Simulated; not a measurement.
# AlGaAs2: two normal modes frozen in, part 3 of 3

A grid of calculations on AlGaAs₂ (R3m, No. 160; 8 atoms in the cell), to see where the energy is lowest and how it rises around there.

DFT PBE, scalar-relativistic, plane waves, PAW. The steps go on from the part before.

**14. The run at (0.000 Å, −0.337 Å)**

The input, input.yaml:

```yaml
crystal:
  lattice:
    - [2.028655882, -3.5137350587, 0.0]
    - [2.028655882, 1.1712450196, 6.6234030866]
    - [-6.0859676461, -3.5137350587, 0.0]
  atoms:
    - { symbol: Al, position: [0.5, 1.0271729712, 0.4901892802] }
    - { symbol: Al, position: [0.0, 0.9712053306, 1.0092701538] }
    - { symbol: Ga, position: [0.5, 0.4501094723, -0.0102219224] }
    - { symbol: Ga, position: [0.0, 0.5508657623, 0.5105470006] }
    - { symbol: As, position: [0.5, 0.4027696327, 0.6154940185] }
    - { symbol: As, position: [0.0, 0.3450283383, 0.1337719719] }
    - { symbol: As, position: [0.5, 0.8296811745, 0.1165276422] }
    - { symbol: As, position: [0.0, 0.9231733181, 0.6344238554] }
basis:
  ecutwfc: 420
kpoints:
  mp_grid: { grid: [8, 4, 4] }
hamiltonian:
  xc: pbe
  pseudopotentials: { kind: paw, paw: { folder: soft_1 } }
scf:
  occupations: { method: gaussian, width: 0.05 }
output:
  forces: true
  stress: true
  eigenvalues: true
```

Started as:

```
$ dft run input.yaml --threads 2 --pin off --max-ram 4096MiB --backend cpu --events-out ev --progress --plain --runs-dir out
```

The program printed, cut to the lines that bear on the results:

```text
[...]
SCF converged after 9 iterations
Free energy (F): -28068.636865 eV
[...]
E sigma→0 (E₀):  -28068.636865 eV
Fermi energy:    6.878035 eV
[...]
--- Forces (eV/Å), atoms counted from 1 ---
  atom   1  Al     0.11775614     0.06798654    -0.20763109
  atom   2  Al     0.20263436     0.11699100    -0.01845818
  atom   3  Ga     0.20527375     0.11851485     0.23451913
[...]
  atom   5  As    -0.29315621    -0.16925381    -0.16457222
  atom   6  As    -0.01192694    -0.00688602     0.34911854
  atom   7  As    -0.10363345    -0.05983280     0.54621477
  atom   8  As    -0.20713264    -0.11958809    -0.24078557
[...]
--- Stress (GPa, compression-positive) ---
       -1.213037      -0.683577       0.050828
       -0.683577      -0.423710       0.029346
        0.050827       0.029345      -0.621881
  P = ⅓ Tr σ = -0.7529 GPa (-7.529 kbar)
--- Band table (eV; the first three rows and the last of 50) ---
[...]
```

Run time: 56 s. Hardware: 2 threads of Arm Neoverse N1, shared host; peak memory 0.66 GiB.

On the map this point reads 0.33 eV.

**15. Variant: starting moments, spin_polarized true**

The input, input.yaml:

```yaml
crystal:
  lattice:
    - [2.028655882, -3.5137350587, 0.0]
    - [2.028655882, 1.1712450196, 6.6234030866]
    - [-6.0859676461, -3.5137350587, 0.0]
  atoms:
    - { symbol: Al, position: [0.5, 1.0271729712, 0.4901892802], spin: 2.0 }
    - { symbol: Al, position: [0.0, 0.9712053306, 1.0092701538], spin: 2.0 }
    - { symbol: Ga, position: [0.5, 0.4501094723, -0.0102219224], spin: 2.0 }
    - { symbol: Ga, position: [0.0, 0.5508657623, 0.5105470006], spin: 3.0 }
    - { symbol: As, position: [0.5, 0.4027696327, 0.6154940185], spin: 1.0 }
    - { symbol: As, position: [0.0, 0.3450283383, 0.1337719719], spin: 1.0 }
    - { symbol: As, position: [0.5, 0.8296811745, 0.1165276422], spin: 2.0 }
    - { symbol: As, position: [0.0, 0.9231733181, 0.6344238554], spin: 2.0 }
basis:
  ecutwfc: 420
kpoints:
  mp_grid: { grid: [8, 4, 4] }
hamiltonian:
  xc: pbe
  pseudopotentials: { kind: paw, paw: { folder: soft_1 } }
scf:
  occupations: { method: gaussian, width: 0.05 }
output:
  forces: true
  eigenvalues: true
  stress: true
magnetization:
  spin_polarized: true
```

Started as:

```
$ dft run input.yaml --threads 2 --pin off --max-ram 4096MiB --backend cpu --events-out ev --progress --plain --runs-dir out
```

The program printed, cut to the lines that bear on the results:

```text
Warning: RAYON_NUM_THREADS=2 ignored (pool sized by the plan → 2); use --threads N
[...]
Pseudopotentials: kind: paw
Pseudopotential: Al, paw, valence charge 3, recommended cutoff 420 eV (normal), <dir>
Pseudopotential: Ga, paw, valence charge 13, recommended cutoff 420 eV (normal), <dir>
Pseudopotential: As, paw, valence charge 15, recommended cutoff 420 eV (normal), <dir>
Functional definition: PBE
[...]
Crystal: 8 atoms, lattice volume = 188.851 Å³
Basis set: ecut = 420 eV, 3699 PW (Γ), exchange–correlation on 60×96×96 points (8 copies of the dense FFT grid, shifted against one another)
[...]
WARN: the starting moments were not kept: the SCF closed with an absolute magnetisation of 1.4e-5 μB, where they sum to 15 μB in size (8 sites). That is at most 0.1 of that sum. Measured as dr2_m measures the in/out step, that magnetisation stands 5.8e-12 eV from none, at or under the [...]
  atom   2  Al     0.20262346     0.11698471    -0.01844498
  atom   3  Ga     0.20527941     0.11851812     0.23447918
  atom   4  Ga     0.09018485     0.05206825    -0.49842292
  atom   5  As    -0.29315959    -0.16925577    -0.16454865
  atom   6  As    -0.01192754    -0.00688637     0.34915131
  atom   7  As    -0.10363562    -0.05983406     0.54619666
  atom   8  As    -0.20712664    -0.11958462    -0.24079760
[...]
--- Stress (GPa, compression-positive) ---
       -1.213042      -0.683551       0.050823
       -0.683551      -0.423745       0.029343
        0.050821       0.029342      -0.621888
  P = ⅓ Tr σ = -0.7529 GPa (-7.529 kbar)
--- Band table (eV; the first three rows and the last of 100) ---
[...]
```

Wall time 3.3 min (2 threads of Arm Neoverse N1, shared host); peak memory 1 GiB.

| run | ending | energy change | pressure (GPa) | gap (eV) | force (eV/Å) | cycles | time |
| --- | --- | --- | --- | --- | --- | --- | --- |
| step 14 | converged | 0 | -0.8 | 0.44 | 0.56 | 9 | 56 s |
| variant | converged | 0.0 meV/atom | -0.8 | 0.44 | 0.56 | 15 | 3.3 min |

With the changed spin polarisation the energy stays within 0.5 meV/atom: no moment survives, so both runs end on the same non-magnetic state.

**16. Point (−0.337 Å, 0.000 Å)**

The input, input.yaml:

```yaml
crystal:
  lattice:
    - [2.028655882, -3.5137350587, 0.0]
    - [2.028655882, 1.1712450196, 6.6234030866]
    - [-6.0859676461, -3.5137350587, 0.0]
  atoms:
    - { symbol: Al, position: [0.4586800857, 0.9991891509, 0.499729717] }
    - { symbol: Al, position: [0.0413199143, 0.9991891509, 0.999729717] }
    - { symbol: Ga, position: [0.5829859817, 0.5004876173, 0.0001625391] }
    - { symbol: Ga, position: [-0.0829859817, 0.5004876173, 0.5001625391] }
    - { symbol: As, position: [0.4242620907, 0.3738989855, 0.6246329952] }
    - { symbol: As, position: [0.0757379093, 0.3738989855, 0.1246329952] }
    - { symbol: As, position: [0.5436956366, 0.8764272463, 0.1254757488] }
    - { symbol: As, position: [-0.0436956366, 0.8764272463, 0.6254757488] }
basis:
  ecutwfc: 420
kpoints:
  mp_grid: { grid: [8, 4, 4] }
hamiltonian:
  xc: pbe
  pseudopotentials: { kind: paw, paw: { folder: soft_1 } }
scf:
  occupations: { method: gaussian, width: 0.05 }
output:
  forces: true
  stress: true
  eigenvalues: true
  write_density: true
  write_potential: true
  elf: true
  volumetric_format: npy
```

Started as:

```
$ dft run input.yaml --threads 2 --pin off --max-ram 4096MiB --backend cpu --events-out ev --progress --plain --runs-dir out
```

The program printed, cut to the lines that bear on the results:

```text
[...]
SCF converged after 9 iterations
Free energy (F): -28068.676867 eV
[...]
E sigma→0 (E₀):  -28068.676867 eV
Fermi energy:    6.909088 eV
[...]
--- Forces (eV/Å), atoms counted from 1 ---
  atom   1  Al     0.13293453     0.00081191    -0.01073003
  atom   2  Al     0.06717040     0.11471872    -0.01073003
  atom   3  Ga     0.05919756     0.48592945    -0.02807449
[...]
  atom   5  As    -0.07260112    -0.50777781     0.02800105
  atom   6  As    -0.47604904     0.19101449     0.02800105
  atom   7  As    -0.18578268     0.13578914     0.01080817
  atom   8  As     0.02470550    -0.22878709     0.01080817
[...]
--- Stress (GPa, compression-positive) ---
       -0.830441      -0.186211       0.500832
       -0.186211      -0.615423       0.289155
        0.500834       0.289157      -0.218472
  P = ⅓ Tr σ = -0.5548 GPa (-5.548 kbar)
--- Band table (eV; the first three rows and the last of 50) ---
[...]
```

Wall time 73 s (2 threads of Arm Neoverse N1, shared host); peak memory 0.65 GiB.

Energy on the map's scale: 0.29 eV.

**17. Variant: occupations.width 0.3, n_extra_bands 4, ecutwfc left out**

Changes to input.yaml since step 16:

```diff
@@ -14,4 +14,2 @@
     - { symbol: As, position: [-0.0436956366, 0.8764272463, 0.6254757488] }
-basis:
-  ecutwfc: 420
 kpoints:
@@ -22,10 +20,7 @@
 scf:
-  occupations: { method: gaussian, width: 0.05 }
+  occupations: { method: gaussian, width: 0.3 }
+  n_extra_bands: 4
 output:
   forces: true
+  eigenvalues: true
   stress: true
-  eigenvalues: true
-  write_density: true
-  write_potential: true
-  elf: true
-  volumetric_format: npy
```

Started as:

```
$ dft run input.yaml --threads 2 --pin off --max-ram 4096MiB --backend cpu --events-out ev --progress --plain --runs-dir out
```

The program printed, cut to the lines that bear on the results:

```text
Warning: RAYON_NUM_THREADS=2 ignored (pool sized by the plan → 2); use --threads N
scf.n_extra_bands = 4 over 46 filled bands (N_el = 92.0): the run solves 50 bands
[...]
Pseudopotentials: kind: paw
Pseudopotential: Al, paw, valence charge 3, recommended cutoff 420 eV (normal), <dir>
Pseudopotential: Ga, paw, valence charge 13, recommended cutoff 420 eV (normal), <dir>
Pseudopotential: As, paw, valence charge 15, recommended cutoff 420 eV (normal), <dir>
Functional definition: PBE
[...]
  atom   5  As    -0.07054997    -0.50353885     0.02893389
  atom   6  As    -0.47135242     0.19067135     0.02893389
  atom   7  As    -0.18431208     0.13655820     0.01029379
  atom   8  As     0.02610683    -0.22789805     0.01029379
[...]
--- Stress (GPa, compression-positive) ---
       -0.813446      -0.193566       0.501630
       -0.193566      -0.589936       0.289616
        0.501633       0.289618      -0.204324
  P = ⅓ Tr σ = -0.5359 GPa (-5.359 kbar)
--- Band table (eV; the first three rows and the last of 50) ---
[...]
```

It took 49 s on 2 threads of Arm Neoverse N1, shared host; peak memory 0.62 GiB.

| run | ending | energy change | pressure (GPa) | gap (eV) | force (eV/Å) | cycles | time |
| --- | --- | --- | --- | --- | --- | --- | --- |
| step 16 | converged | 0 | -0.6 | 0.39 | 0.51 | 9 | 73 s |
| variant | converged | +0.1 meV/atom (σ→0) | -0.5 | 0.39 | 0.51 | 9 | 49 s |

Changing the smearing and band count leaves the energy as it was (+0.1 meV/atom).

**18. The run at (−0.337 Å, −0.337 Å)**

The input, input.yaml:

```yaml
crystal:
  lattice:
    - [2.028655882, -3.5137350587, 0.0]
    - [2.028655882, 1.1712450196, 6.6234030866]
    - [-6.0859676461, -3.5137350587, 0.0]
  atoms:
    - { symbol: Al, position: [0.4586800857, 1.0271729712, 0.4901892802] }
    - { symbol: Al, position: [0.0413199143, 0.9712053306, 1.0092701538] }
    - { symbol: Ga, position: [0.5829859817, 0.4501094723, -0.0102219224] }
    - { symbol: Ga, position: [-0.0829859817, 0.5508657623, 0.5105470006] }
    - { symbol: As, position: [0.4242620907, 0.4027696327, 0.6154940185] }
    - { symbol: As, position: [0.0757379093, 0.3450283383, 0.1337719719] }
    - { symbol: As, position: [0.5436956366, 0.8296811745, 0.1165276422] }
    - { symbol: As, position: [-0.0436956366, 0.9231733181, 0.6344238554] }
basis:
  ecutwfc: 420
kpoints:
  mp_grid: { grid: [8, 4, 4] }
hamiltonian:
  xc: pbe
  pseudopotentials: { kind: paw, paw: { folder: soft_1 } }
scf:
  occupations: { method: gaussian, width: 0.05 }
output:
  forces: true
  stress: true
  eigenvalues: true
```

Started as:

```
$ dft run input.yaml --threads 2 --pin off --max-ram 4096MiB --backend cpu --events-out ev --progress --plain --runs-dir out
```

The program printed, cut to the lines that bear on the results:

```text
Warning: RAYON_NUM_THREADS=2 ignored (pool sized by the plan → 2); use --threads N
[...]
Pseudopotentials: kind: paw
Pseudopotential: Al, paw, valence charge 3, recommended cutoff 420 eV (normal), <dir>
Pseudopotential: Ga, paw, valence charge 13, recommended cutoff 420 eV (normal), <dir>
Pseudopotential: As, paw, valence charge 15, recommended cutoff 420 eV (normal), <dir>
Functional definition: PBE
[...]
Crystal: 8 atoms, lattice volume = 188.851 Å³
[...]
  atom   5  As    -0.24503064    -0.69297363    -0.19101215
  atom   6  As    -0.36151207     0.17745459     0.35940223
  atom   7  As    -0.26407706     0.11347703     0.55957933
  atom   8  As    -0.13982717    -0.38411054    -0.26257008
[...]
--- Stress (GPa, compression-positive) ---
       -1.729660      -0.614315       0.769180
       -0.614314      -0.868075      -0.455841
        0.769176      -0.455837      -0.764823
  P = ⅓ Tr σ = -1.1209 GPa (-11.209 kbar)
--- Band table (eV; the first three rows and the last of 68) ---
[...]
```

It took 73 s on 2 threads of Arm Neoverse N1, shared host; peak memory 0.75 GiB.

On the map this point reads 0.63 eV.

**19. Energy over the grid**

16 points were computed, 33 more follow by symmetry. Energies in eV, from the relaxed high-symmetry cell:

```tsv
amplitude of mode 5 (64 cm⁻¹), largest displacement (Å) ↓, amplitude of mode 4 (63 cm⁻¹), largest displacement (Å) →	−0.505	−0.337	−0.168	0.000	0.168	0.337	0.505
0.505	1.45	1.08	0.85	0.77	0.85	1.08	1.45
0.337	1.02	0.63	0.40	0.33	0.40	0.63	1.02
0.168	0.76	0.37	0.15	0.08	0.15	0.37	0.76
0.000	0.68	0.29	0.07	0.00	0.07	0.29	0.68
−0.168	0.76	0.37	0.15	0.08	0.15	0.37	0.76
−0.337	1.02	0.63	0.40	0.33	0.40	0.63	1.02
−0.505	1.45	1.08	0.85	0.77	0.85	1.08	1.45
```

The pressure (GPa) at each point:

```tsv
amplitude of mode 5 (64 cm⁻¹), largest displacement (Å) ↓, amplitude of mode 4 (63 cm⁻¹), largest displacement (Å) →	−0.505	−0.337	−0.168	0.000	0.168	0.337	0.505
0.505	−1.71	−1.58	−1.47	−1.41	−1.47	−1.58	−1.71
0.337	−1.38	−1.12	−0.86	−0.75	−0.86	−1.12	−1.38
0.168	−1.09	−0.71	−0.36	−0.22	−0.36	−0.71	−1.09
0.000	−0.98	−0.56	−0.17	−0.01	−0.17	−0.56	−0.98
−0.168	−1.09	−0.71	−0.36	−0.22	−0.36	−0.71	−1.09
−0.337	−1.38	−1.12	−0.86	−0.75	−0.86	−1.12	−1.38
−0.505	−1.71	−1.58	−1.47	−1.41	−1.47	−1.58	−1.71
```

**20. Results**

This closing draws on all 3 parts.

```
                                                                                                                         quantity                                                                                    value
                                                                                                                     lowest point                                                              (0.000 Å, 0.000 Å), 0.00 eV
                                                                                                           highest computed point                                           (−0.505 Å, −0.505 Å), 1.45 eV above the lowest
                                                                                                                            modes                                                                    24 from 0 to 358 cm⁻¹
                                                                                                                   pressure (GPa)  −1.71 at (−0.505 Å, −0.505 Å) to −0.01 at (0.000 Å, 0.000 Å); −0.01 at the lowest point
                                                                                                              time for all points                                                         21 min on 2 threads, shared host
step 7, run with mp_grid.shift [0.5, 0.5, 0.5], occupations.method tetrahedron, ecutwfc left out, width left out (against step 6)                             -1.3 meV/atom; the gap on the mesh goes from 0.18 to 0.97 eV
                                                              step 9, run with n_extra_bands 2, ecutwfc left out (against step 8)                                                                             0.0 meV/atom
                                                                               step 12, run with ecutwfc 30 meV (against step 11)                                                                                  refused
                                                        step 15, run with starting moments, spin_polarized true (against step 14)                                                                             0.0 meV/atom
```

In words: The cell is stable against its own zone-centre modes, which says nothing of other wave vectors. The lowest computed point is at (0.000 Å, 0.000 Å), which is the relaxed high-symmetry cell itself. No other kind of well shows on this grid. The highest computed point, (−0.505 Å, −0.505 Å), lies 1.45 eV above the lowest. Round the minimum the two coordinates are nearly uncoupled. The gap closes in part of the range. A rigid map gives upper bounds: relaxing the other coordinates can only lower a point.

These are semilocal Kohn-Sham gaps, which aren't the measured quantity. Such gaps usually fall short of the measured ones.
